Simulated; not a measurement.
# Li3Ga2: element swaps in one structure

Aim: put other elements on the sites of Li3Ga2 (Li → Tl), relax each crystal within the symmetry of the start, and see how size, gap and stability follow.

Computed with an electronic-structure code (DFT PBEsol, scalar-relativistic, plane waves, PAW, unless a step's input says otherwise).

1 further run of the same task is left out (set aside as unsound or not needed). Runs told in other sessions of the task aren't counted.

### 1 The system as given

The structure is trigonal, space group R-3m (No. 166). Conventional cell: a = 4.309 Å, b = 4.309 Å, c = 13.667 Å, α = 90.00°, β = 90.00°, γ = 120.00°. Around Li (site symmetry 3m) lie 4 Li at 2.63 to 2.67 Å and 4 Ga at 2.63 to 2.79 Å. Li (site symmetry -3m) has 6 Li at 2.67 Å and 2 Ga at 2.73 Å in its first shell of neighbours. Around Ga (site symmetry 3m) lie 5 Li at 2.63 to 2.79 Å and 3 Ga at 2.65 Å.

Coordinates:

```cif
data_structure
_symmetry_space_group_name_H-M 'R-3m:H'
_symmetry_Int_Tables_number 166
_cell_length_a 4.3092
_cell_length_b 4.3092
_cell_length_c 13.6673
_cell_angle_alpha 90.000
_cell_angle_beta 90.000
_cell_angle_gamma 120.000
_cell_volume 219.79
loop_
_atom_site_label
_atom_site_type_symbol
_atom_site_symmetry_multiplicity
_atom_site_Wyckoff_symbol
_atom_site_fract_x
_atom_site_fract_y
_atom_site_fract_z
_atom_site_occupancy
Li1 Li 6 c 0.66667 0.33333 0.73710 1
Li2 Li 3 a 0.00000 0.00000 0.00000 1
Ga1 Ga 6 c 0.00000 0.00000 0.80023 1
```

It is the result of an earlier relaxation at this level (volume 14.65 Å³/atom; gap on the mesh: none (metal)).

### 2 Swap Li → Tl

Tl3Ga2 starts from the relaxed positions of Li3Ga2, with all lengths scaled by 1.054, a guess from tabulated radii.

### 3 Probe: one point at the start (Tl3Ga2)

input.yaml

```yaml
crystal:
  lattice:
    - [2.2705814528, 1.310920813, 4.8009728323]
    - [-2.2705814528, 1.310920813, 4.8009728323]
    - [0.0, -2.621841626, 4.8009728323]
  atoms:
    - { symbol: Tl, position: [0.4037685603, 0.4037685603, 0.4037685603] }
    - { symbol: Tl, position: [0.5962314397, 0.5962314397, 0.5962314397] }
    - { symbol: Tl, position: [0.0, 0.0, 0.0] }
    - { symbol: Ga, position: [0.8002301188, 0.8002301188, 0.8002301188] }
    - { symbol: Ga, position: [0.1997698812, 0.1997698812, 0.1997698812] }
basis:
  ecutwfc: 420
kpoints:
  mp_grid: { grid: [6, 6, 6] }
hamiltonian:
  xc: pbesol
scf:
  occupations: { method: gaussian, width: 0.1 }
output:
  forces: true
  stress: true
  eigenvalues: true
```

On the command line:

```sh
dft run input.yaml --threads 1 --pin off --max-ram 2560MiB --backend cpu --events-out ev --progress --plain --runs-dir out
```

The log of the run, shortened:

```text
[...]
SCF converged after 6 iterations
Free energy (F): -41369.530764 eV
[...]
E sigma→0 (E₀):  -41369.526512 eV
Entropy (-TS):   -0.008504 eV (-1.701 meV/atom)
Fermi energy:    16.323059 eV
[...]
--- Forces (eV/Å), atoms counted from 1 ---
  atom   1  Tl    -0.00000000     0.00000000    -0.07898580
  atom   2  Tl     0.00000000    -0.00000000     0.07898580
  atom   3  Tl    -0.00000000    -0.00000000     0.00000000
  atom   4  Ga    -0.00000000     0.00000000     0.54119418
  atom   5  Ga     0.00000000    -0.00000000    -0.54119418
[...]
--- Stress (GPa, compression-positive) ---
       43.849421       0.000000      -0.000000
        0.000000      43.849421       0.000000
       -0.000000       0.000000      36.209271
  P = ⅓ Tr σ = 41.3027 GPa (413.027 kbar)
--- Band table (eV; the first three rows and the last of 32) ---
[...]
```

Wall time 5.8 s (1 thread of Arm Neoverse V2, shared host); peak memory 0.4 GiB.

Read-out: pressure 41.3 GPa, largest force 0.54 eV/Å, gap on this mesh none (metal). With stress or forces this large, a rough relaxation on a coarse mesh goes ahead of the careful one.

### 4 Rough relaxation on the coarse mesh (Tl3Ga2)

input.yaml, as its differences from that of step 3:

```diff
@@ -23 +23,6 @@
   eigenvalues: true
+relax:
+  adjacent_minimum: "off"
+  f_tol: 0.05
+  max_steps: 60
+  cell: { stress_tol: 0.5 }
```

On the command line:

```sh
dft run input.yaml --threads 1 --pin off --max-ram 2560MiB --backend cpu --events-out ev --progress --plain --runs-dir out
```

The log of the run:

```text
Warning: RAYON_NUM_THREADS=1 ignored (pool sized by the plan → 1); use --threads N
Engine: dft, aarch64-unknown-linux-gnu
Pseudopotentials: kind: paw
Pseudopotential: Tl, paw, valence charge 13, recommended cutoff 420 eV (normal), Tl.paw
Pseudopotential: Ga, paw, valence charge 13, recommended cutoff 420 eV (normal), Ga.paw
Functional definition: PBEsol
  exchange = pbesol_x
  correlation = pbesol_c
Crystal: 5 atoms, lattice volume = 85.742 Å³
Basis set: ecut = 420 eV, 1679 PW (Γ), exchange–correlation on 80×80×80 points (8 copies of the dense FFT grid, shifted against one another)
Bands: 39, of which v1, the nominal top of the filled ones, is band 33 counted from 1 (32 counted from 0)
Symmetry: 12 space group operations
Space group: R-3m (ITA 166), of the structure as read, at distance tolerance 4.4e-5 Å
k-points: 32 of 216
Non-local potential: Tl, projectors of the file, l = 0: 2, l = 1: 2, l = 2: 2, l = 3: 1
Non-local potential: Ga, projectors of the file, l = 0: 2, l = 1: 2, l = 2: 3, l = 3: 1
PAW form: soft (Blöchl's): semilocal exchange-correlation on the pseudo side does not see the compensation charge
PAW frozen core: Tl, regenerated for the run's functional, and the local potential with it (the file was generated under x = pbe(κ = 0.804, μ = 0.2195149727645171), c = pbe(β = 0.06672455060314922))
PAW frozen core: Ga, regenerated for the run's functional, and the local potential with it (the file was generated under x = pbe(κ = 0.804, μ = 0.2195149727645171), c = pbe(β = 0.06672455060314922))
PAW one-centre angular grid: Tl, 590 points (default); XC on 64 Gauss nodes
PAW one-centre angular grid: Ga, 590 points (default); XC on 64 Gauss nodes
Initial density: superposition of atomic densities (neutral atoms: chi_scale 0, normalization atom), corrected by the library's trained network
Initial wavefunctions: pseudopotential atomic-orbital guess
Functional: x = pbesol(κ = 0.804, μ = 0.12345679012345678), c = pbesol(β = 0.046)
SCF iter   1: F=—  HF=-41369.536867 eV  |F-HF|=—  |Δ(HF+E_count)|=         —  Δρ=3.11e-3  dr2=1.04e-2  ethr=1.77e-3  ⟨swp⟩=6.6  Hψ=5302  notcnv=0  defer=1
preconditioner: auto → Resta (q_TF=auto, 2.605 Å⁻¹)  ε∞=5.6  [insulator: Δε(μ)=0.170 eV  Ē_g=15.097 eV  σ=0.100 eV  W_gap=0.52  n_scr=20 (ndim 8)  ℏωp=32.3 eV  f_vac=0.000  D(μ)=1.68/eV (n_scr^D=14)  ε∞_Penn≈5.6]
SCF iter   2: F=—  HF=-41369.531241 eV  |F-HF|=—  |Δ(HF+E_count)|=   5.63e-3  Δρ=1.66e-3  dr2=1.87e-3  ethr=1.61e-5  ⟨swp⟩=2.6  Hψ=2538  notcnv=0  defer=1
SCF iter   3: F=—  HF=-41369.530896 eV  |F-HF|=—  |Δ(HF+E_count)|=   3.45e-4  Δρ=3.82e-4  dr2=1.35e-4  ethr=2.88e-6  ⟨swp⟩=2.0  Hψ=2244  notcnv=0  defer=1
SCF iter   4: F=—  HF=-41369.530777 eV  |F-HF|=—  |Δ(HF+E_count)|=   1.18e-4  Δρ=1.95e-4  dr2=1.78e-5  ethr=2.08e-7  ⟨swp⟩=2.0  Hψ=2246  notcnv=0  defer=1
SCF iter   5: F=—  HF=-41369.530765 eV  |F-HF|=—  |Δ(HF+E_count)|=   1.26e-5  Δρ=5.93e-5  dr2=1.68e-6  ethr=2.74e-8  ⟨swp⟩=3.0  Hψ=2281  notcnv=0  defer=1
SCF iter   6: F=-41369.530764 eV  HF=-41369.530764 eV  |F-HF|=9.76e-9  |Δ(HF+E_count)|=   4.06e-7  Δρ=7.38e-6  dr2=4.04e-8  ethr=1.54e-10  ⟨swp⟩=6.6  Hψ=5972  notcnv=0
SCF 1 converged in 6 iterations: F = -41369.530764 eV  dr2 = 4.04e-8
relax step   1: F+E_penalty+E_count = -41369.53076434 eV  Δ(F+E_penalty+E_count) = +0.000e0 eV  max|allowed force component| = 5.412e-1 eV/Å  Δτ_max = 0.0000 Å  P = +41.303 GPa  Ω = 85.742 Å³  (6 SCF iters, dr2 threshold 1.00e-7 eV, accepted)
Crystal: 5 atoms, lattice volume = 98.341 Å³
Basis set: ecut = 420 eV, 1931 PW (Γ), exchange–correlation on 80×80×80 points (8 copies of the dense FFT grid, shifted against one another)
Initial density: handed on by an earlier stage of this run
Initial wavefunctions: those handed on with the density
iter 1 solved again at ethr=1.05e-4 eV; its pass at ethr=3.10e-3 eV (dr2=6.85e-2 eV) is discarded
SCF iter   1: F=—  HF=-41371.806942 eV  |F-HF|=—  |Δ(HF+E_count)|=         —  Δρ=6.65e-3  dr2=6.80e-2  ethr=1.05e-4  ⟨swp⟩=1.1  Hψ=7477  notcnv=0
preconditioner: auto → Kerker (q_TF=auto, 2.546 Å⁻¹)  [metal: Δε(μ)=0.049 eV  Ē_g=14.533 eV  σ=0.100 eV  W_gap=0.27  n_scr=22 (ndim 8)  ℏωp=30.2 eV  f_vac=0.000  D(μ)=1.49/eV (n_scr^D=8)]
SCF iter   2: F=—  HF=-41371.791731 eV  |F-HF|=—  |Δ(HF+E_count)|=   1.52e-2  Δρ=3.85e-3  dr2=2.56e-2  ethr=1.05e-4  ⟨swp⟩=1.0  Hψ=1248  notcnv=0
SCF iter   3: F=—  HF=-41371.783853 eV  |F-HF|=—  |Δ(HF+E_count)|=   7.88e-3  Δρ=7.30e-4  dr2=5.67e-4  ethr=3.94e-5  ⟨swp⟩=2.2  Hψ=2023  notcnv=0
SCF iter   4: F=—  HF=-41371.783683 eV  |F-HF|=—  |Δ(HF+E_count)|=   1.71e-4  Δρ=7.63e-4  dr2=3.61e-4  ethr=8.73e-7  ⟨swp⟩=3.0  Hψ=2602  notcnv=0
SCF iter   5: F=—  HF=-41371.783471 eV  |F-HF|=—  |Δ(HF+E_count)|=   2.11e-4  Δρ=2.71e-4  dr2=5.83e-5  ethr=5.56e-7  ⟨swp⟩=2.0  Hψ=2121  notcnv=0
SCF iter   6: F=—  HF=-41371.783438 eV  |F-HF|=—  |Δ(HF+E_count)|=   3.34e-5  Δρ=4.92e-5  dr2=3.11e-6  ethr=8.97e-8  ⟨swp⟩=2.0  Hψ=2291  notcnv=0
SCF iter   7: F=-41371.783436 eV  HF=-41371.783436 eV  |F-HF|=1.18e-7  |Δ(HF+E_count)|=   1.82e-6  Δρ=1.11e-5  dr2=9.40e-8  ethr=7.69e-10  ⟨swp⟩=7.6  Hψ=6770  notcnv=0
SCF 2 converged in 7 iterations: F = -41371.783436 eV  dr2 = 9.40e-8
relax step   2: F+E_penalty+E_count = -41371.78343620 eV  Δ(F+E_penalty+E_count) = -2.253e0 eV  max|allowed force component| = 2.508e-1 eV/Å  Δτ_max = 0.0237 Å  P = +17.997 GPa  Ω = 98.341 Å³  energy of the carried Pulay correction = -6.126e-3 eV  (7 SCF iters, dr2 threshold 5.00e-7 eV, accepted)
Crystal: 5 atoms, lattice volume = 110.874 Å³
Basis set: ecut = 420 eV, 2147 PW (Γ), exchange–correlation on 80×80×80 points (8 copies of the dense FFT grid, shifted against one another)
iter 1 solved again at ethr=5.50e-5 eV; its pass at ethr=3.10e-3 eV (dr2=3.58e-2 eV) is discarded
SCF iter   1: F=—  HF=-41372.701404 eV  |F-HF|=—  |Δ(HF+E_count)|=         —  Δρ=4.60e-3  dr2=3.53e-2  ethr=5.50e-5  ⟨swp⟩=1.2  Hψ=7543  notcnv=0
preconditioner: auto → Kerker (q_TF=auto, 2.496 Å⁻¹)  [metal: Δε(μ)=0.021 eV  Ē_g=13.998 eV  σ=0.100 eV  W_gap=0.12  n_scr=28 (ndim 8)  ℏωp=28.4 eV  f_vac=0.000  D(μ)=1.80/eV (n_scr^D=14)]
SCF iter   2: F=—  HF=-41372.693129 eV  |F-HF|=—  |Δ(HF+E_count)|=   8.28e-3  Δρ=2.73e-3  dr2=1.33e-2  ethr=5.44e-5  ⟨swp⟩=1.1  Hψ=1294  notcnv=0
SCF iter   3: F=—  HF=-41372.688849 eV  |F-HF|=—  |Δ(HF+E_count)|=   4.28e-3  Δρ=5.35e-4  dr2=2.81e-4  ethr=2.05e-5  ⟨swp⟩=2.1  Hψ=1973  notcnv=0
SCF iter   4: F=—  HF=-41372.688949 eV  |F-HF|=—  |Δ(HF+E_count)|=   9.93e-5  Δρ=4.97e-4  dr2=1.74e-4  ethr=4.33e-7  ⟨swp⟩=3.0  Hψ=2609  notcnv=0
SCF iter   5: F=—  HF=-41372.688760 eV  |F-HF|=—  |Δ(HF+E_count)|=   1.89e-4  Δρ=6.22e-5  dr2=7.05e-6  ethr=2.68e-7  ⟨swp⟩=3.0  Hψ=2465  notcnv=0
SCF iter   6: F=-41372.688761 eV  HF=-41372.688761 eV  |F-HF|=8.17e-8  |Δ(HF+E_count)|=   7.87e-7  Δρ=1.83e-5  dr2=3.63e-7  ethr=7.69e-10  ⟨swp⟩=5.9  Hψ=6896  notcnv=0
SCF 3 converged in 6 iterations: F = -41372.688761 eV  dr2 = 3.63e-7
relax step   3: F+E_penalty+E_count = -41372.68876064 eV  Δ(F+E_penalty+E_count) = -9.053e-1 eV  max|allowed force component| = 1.387e-1 eV/Å  Δτ_max = 0.0240 Å  P = +5.960 GPa  Ω = 110.874 Å³  energy of the carried Pulay correction = -1.145e-2 eV  (6 SCF iters, dr2 threshold 5.00e-7 eV, accepted)
[... 11 lines left out ...]
relax step   4: F+E_penalty+E_count = -41372.86440801 eV  Δ(F+E_penalty+E_count) = -1.756e-1 eV  max|allowed force component| = 8.347e-2 eV/Å  Δτ_max = 0.0215 Å  P = +1.471 GPa  Ω = 118.348 Å³  energy of the carried Pulay correction = -1.432e-2 eV  (6 SCF iters, dr2 threshold 5.00e-7 eV, accepted)
[... 9 lines left out ...]
relax step   5: F+E_penalty+E_count = -41372.88131070 eV  Δ(F+E_penalty+E_count) = -1.690e-2 eV  max|allowed force component| = 4.718e-2 eV/Å  Δτ_max = 0.0159 Å  P = +0.027 GPa  Ω = 121.132 Å³  energy of the carried Pulay correction = -1.533e-2 eV  (5 SCF iters, dr2 threshold 5.00e-7 eV, accepted)
[... 12 lines left out ...]
relax step   6: F+E_penalty+E_count = -41372.93420028 eV  Δ(F+E_penalty+E_count) = -5.289e-2 eV  max|allowed force component| = 4.679e-2 eV/Å  Δτ_max = 0.0000 Å  P = +0.946 GPa  Ω = 121.132 Å³  stress off target by 1.22e0 GPa  SCF on the basis re-selected at this cell (its energy is not comparable with the rows above)  (7 SCF iters)
[... 11 lines left out ...]
relax step   7: F+E_penalty+E_count = -41372.94263238 eV  Δ(F+E_penalty+E_count) = -8.432e-3 eV  max|allowed force component| = 1.931e-2 eV/Å  Δτ_max = 0.0247 Å  P = +0.625 GPa  Ω = 121.973 Å³  energy of the carried Pulay correction = -2.169e-4 eV  (5 SCF iters, dr2 threshold 5.00e-7 eV, accepted)
[... 10 lines left out ...]
relax step   8: F+E_penalty+E_count = -41372.94559925 eV  Δ(F+E_penalty+E_count) = -2.967e-3 eV  max|allowed force component| = 7.527e-3 eV/Å  Δτ_max = 0.0066 Å  P = -0.071 GPa  Ω = 123.936 Å³  energy of the carried Pulay correction = -7.426e-4 eV  (5 SCF iters, dr2 threshold 5.00e-7 eV, accepted)
iter 1 solved again at ethr=6.09e-8 eV; its pass at ethr=3.10e-3 eV (dr2=3.96e-5 eV) is discarded
SCF iter   1: F=—  HF=-41372.946197 eV  |F-HF|=—  |Δ(HF+E_count)|=         —  Δρ=3.28e-4  dr2=3.18e-6  ethr=6.09e-8  ⟨swp⟩=3.0  Hψ=8040  notcnv=0
preconditioner: auto → Kerker (q_TF=auto, 2.450 Å⁻¹)  [metal: Δε(μ)=0.038 eV  Ē_g=13.510 eV  σ=0.100 eV  W_gap=0.21  n_scr=34 (ndim 8)  ℏωp=26.9 eV  f_vac=0.000  D(μ)=2.35/eV (n_scr^D=14)]
SCF iter   2: F=—  HF=-41372.946279 eV  |F-HF|=—  |Δ(HF+E_count)|=   8.25e-5  Δρ=1.67e-4  dr2=9.03e-7  ethr=4.90e-9  ⟨swp⟩=2.0  Hψ=1563  notcnv=0
SCF iter   3: F=—  HF=-41372.946312 eV  |F-HF|=—  |Δ(HF+E_count)|=   3.30e-5  Δρ=1.95e-5  dr2=3.98e-8  ethr=1.39e-9  ⟨swp⟩=2.0  Hψ=1807  notcnv=0
SCF iter   4: F=—  HF=-41372.946313 eV  |F-HF|=—  |Δ(HF+E_count)|=   3.49e-7  Δρ=2.16e-6  dr2=6.75e-9  ethr=7.69e-12  ⟨swp⟩=4.7  Hψ=4824  notcnv=0
SCF iter   5: F=-41372.946313 eV  HF=-41372.946313 eV  |F-HF|=2.76e-10  |Δ(HF+E_count)|=  1.89e-10  Δρ=8.05e-7  dr2=1.12e-9  ethr=7.69e-12  ⟨swp⟩=3.3  Hψ=3481  notcnv=0
SCF 9 converged in 5 iterations: F = -41372.946313 eV  dr2 = 1.12e-9
relax step   9: F+E_penalty+E_count = -41372.94631284 eV  Δ(F+E_penalty+E_count) = -7.136e-4 eV  max|allowed force component| = 7.509e-3 eV/Å  Δτ_max = 0.0000 Å  P = -0.076 GPa  Ω = 123.936 Å³  stress off target by 1.12e-1 GPa  SCF on the basis re-selected at this cell (its energy is not comparable with the rows above)  (5 SCF iters)
basis re-selected at this cell: Δ(F+E_penalty+E_count) = -7.136e-4 eV, ΔP = -0.005 GPa vs the last step (what re-selecting the basis moved, of the pressure what is left beyond the Pulay correction that the steps carried, after the strain that the cell walked since its last selection, with what the two solves' SCF thresholds leave and, on support functions, any second-order correction that the steps lacked; it is no measure of the basis error at this ecutwfc). This SCF's stress stands 1.12e-1 GPa from its target on what of the cell is left free (relax.cell.stress_tol is 5.00e-1 GPa) and its largest allowed force component is 7.51e-3 eV/Å (relax.f_tol is 5.00e-2 eV/Å): within both
SCF converged after 5 iterations
Free energy (F): -41372.946313 eV
Harris-Foulkes:  -41372.946313 eV  (|F-HF|=2.76e-10)
Internal energy: -41372.934541 eV  (E = F + TS)
E sigma→0 (E₀):  -41372.940427 eV
Entropy (-TS):   -0.011772 eV (-2.354 meV/atom)
Fermi energy:    9.856138 eV
--- Per-component energies (eV) ---
  E_band       = -53.851069
  E_kinetic    = 1230.429652
  E_local      = -6322.092469  (includes V_loc(G=0)·N_el)
  E_nonlocal   = 1802.246466
  E_hartree    = 2703.991933
  E_xc         = -824.333721
  E_vxc        = -543.526231  (∫ρ·V_xc dr)
  E_paw        = -33942.928450  (= ΣΔE_a)
  E_vpaw       = -1628.891056  (= ΣTr[D̂ρ^β])
  E_aug_tail   = -0.000124  (compensation charges beyond the density's cutoff)
  E_ewald      = -6022.088580
  E_core_change = 1.840751  (= ΣΔE_core)
  E_smearing   = -0.011772  (= −TS)
  E_closure    = 0.000000  (closes the sum)
  Σ components = -41372.946313   (vs F -41372.946313, Δ=0.00e0)
--- Forces (eV/Å), atoms counted from 1 ---
  atom   1  Tl     0.00000000     0.00000000    -0.00750906
  atom   2  Tl     0.00000000    -0.00000000     0.00750906
  atom   3  Tl     0.00000000    -0.00000000     0.00000000
  atom   4  Ga     0.00000000    -0.00000000    -0.00618104
  atom   5  Ga     0.00000000    -0.00000000     0.00618104
  max |Σ_I F_I| component: 4.63e-18 eV/Å
--- Stress (GPa, compression-positive) ---
       -0.057962       0.000000      -0.000000
        0.000000      -0.057962       0.000000
       -0.000000       0.000000      -0.112324
  P = ⅓ Tr σ = -0.0761 GPa (-0.761 kbar)
--- Band table (eV; the first three rows and the last of 32) ---
  k-point 0: bands = ["-4.8214", "-4.8214", "-4.8121", "-4.8072", "-4.8072", "-4.7822", "-4.7467", "-4.7467", "-4.7457", "-4.7457", "-1.7868", "-1.7868", "-1.7178", "-1.7178", "-1.6343", "-1.5542", "-1.5400", "-1.5400", "-1.3143", "-1.3143", "-1.3119", "-1.1829", "-1.1829", "-1.0297", "-1.0297", "-0.3846", "5.3615", "5.4077", "6.7366", "7.0035", "9.4689", "9.7144", "9.7144", "9.8350", "9.8851", "9.8851", "12.0423", "12.0423", "12.3611"]
  k-point 1: bands = ["-4.8275", "-4.8262", "-4.8170", "-4.8015", "-4.8000", "-4.7778", "-4.7571", "-4.7559", "-4.7373", "-4.7358", "-1.8061", "-1.7940", "-1.7104", "-1.6992", "-1.6827", "-1.6329", "-1.4934", "-1.4259", "-1.3250", "-1.3129", "-1.3005", "-1.2091", "-1.1681", "-1.0603", "-1.0267", "-0.1389", "5.0164", "5.6197", "5.9498", "6.6478", "8.7884", "8.8790", "9.2127", "9.7638", "10.5318", "11.2421", "12.0605", "12.7863", "14.0644"]
  k-point 2: bands = ["-4.8329", "-4.8316", "-4.8243", "-4.7963", "-4.7956", "-4.7698", "-4.7608", "-4.7605", "-4.7353", "-4.7286", "-1.8449", "-1.8209", "-1.7755", "-1.6657", "-1.6386", "-1.6180", "-1.4172", "-1.3774", "-1.3728", "-1.3126", "-1.2968", "-1.2625", "-1.1843", "-1.0548", "-1.0199", "0.6129", "3.5459", "5.1917", "6.2630", "6.2945", "7.5966", "8.4895", "9.3609", "9.3710", "11.3209", "12.6919", "13.0324", "14.6753", "15.4685"]
  k-point 31: bands = ["-4.8208", "-4.8208", "-4.8108", "-4.8108", "-4.8088", "-4.7925", "-4.7465", "-4.7465", "-4.7452", "-4.7452", "-1.8280", "-1.8280", "-1.7500", "-1.7154", "-1.7154", "-1.5511", "-1.5057", "-1.5057", "-1.2470", "-1.2470", "-1.1825", "-1.1740", "-1.1740", "-1.0865", "-1.0865", "1.0272", "1.3118", "6.1886", "6.2046", "9.4207", "9.4666", "9.4666", "9.5582", "9.5582", "11.3482", "11.5262", "11.5262", "13.5701", "14.3496"]
--- Relaxed structure (7 steps of the walk, 7 accepted, 2 SCFs on fresh bases) ---
  F+E_penalty+E_count = -41372.94631284 eV   max|allowed force component| = 7.509e-3 eV/Å   (the final SCF, on the basis selected at the relaxed cell)
  cell:  # Å, volume = 123.9361 Å³
    - [2.606160069723954, 1.5046672178063785, 5.267505806804489]
    - [-2.606160069723954, 1.5046672178063785, 5.267505806804489]
    - [1.2409700072081182e-32, -3.0093344356127574, 5.267505806804489]
  atoms:
    - { symbol: Tl, position: [0.40067714650459174, 0.40067714650459174, 0.40067714650459174] }
    - { symbol: Tl, position: [0.5993228534954085, 0.5993228534954085, 0.5993228534954084] }
    - { symbol: Tl, position: [-1.9270799610233727e-19, -1.9270799610233804e-19, -1.9270799610233754e-19] }
    - { symbol: Ga, position: [0.807391257497246, 0.807391257497246, 0.807391257497246] }
    - { symbol: Ga, position: [0.1926087425027542, 0.1926087425027542, 0.1926087425027542] }
```

It took 64 s on 1 thread of Arm Neoverse V2, shared host; peak memory 0.47 GiB.

The steps of the relaxation:

```csv
step,energy from step 1 (eV/cell),largest force component (eV/Å),pressure (GPa),volume (Å³)
1,0.0000,0.5412,41.30,85.74
2,-2.2527,0.2508,18.00,98.34
3,-3.1580,0.1387,5.96,110.87
4,-3.3336,0.0835,1.47,118.35
5,-3.3505,0.0472,0.03,121.13
6,-3.4034,0.0468,0.95,121.13
7,-3.4119,0.0193,0.62,121.97
8,-3.4148,0.0075,-0.07,123.94
9,-3.4155,0.0075,-0.08,123.94
```

Step 1 is the start. Steps 6, 9 each repeat the geometry before them on a plane-wave basis chosen anew, so the energy can jump there without any move.

Lengths and angles in the start's conventional setting:

|  | before | after | change |
| --- | --- | --- | --- |
| a (Å) | 4.541 | 5.212 | +14.8 % |
| b (Å) | 4.541 | 5.212 | +14.8 % |
| c (Å) | 14.403 | 15.803 | +9.7 % |
| volume (Å³/atom) | 17.15 | 24.79 | +44.5 % |
| shortest distance (Å) | 2.772 | 3.044 | +9.8 % |
| space group (0.01 Å) | R-3m | R-3m | same |

The run keeps the 12 symmetry operations of the start, so it could not have lowered the symmetry.

(Continued in part 2 of 2.)
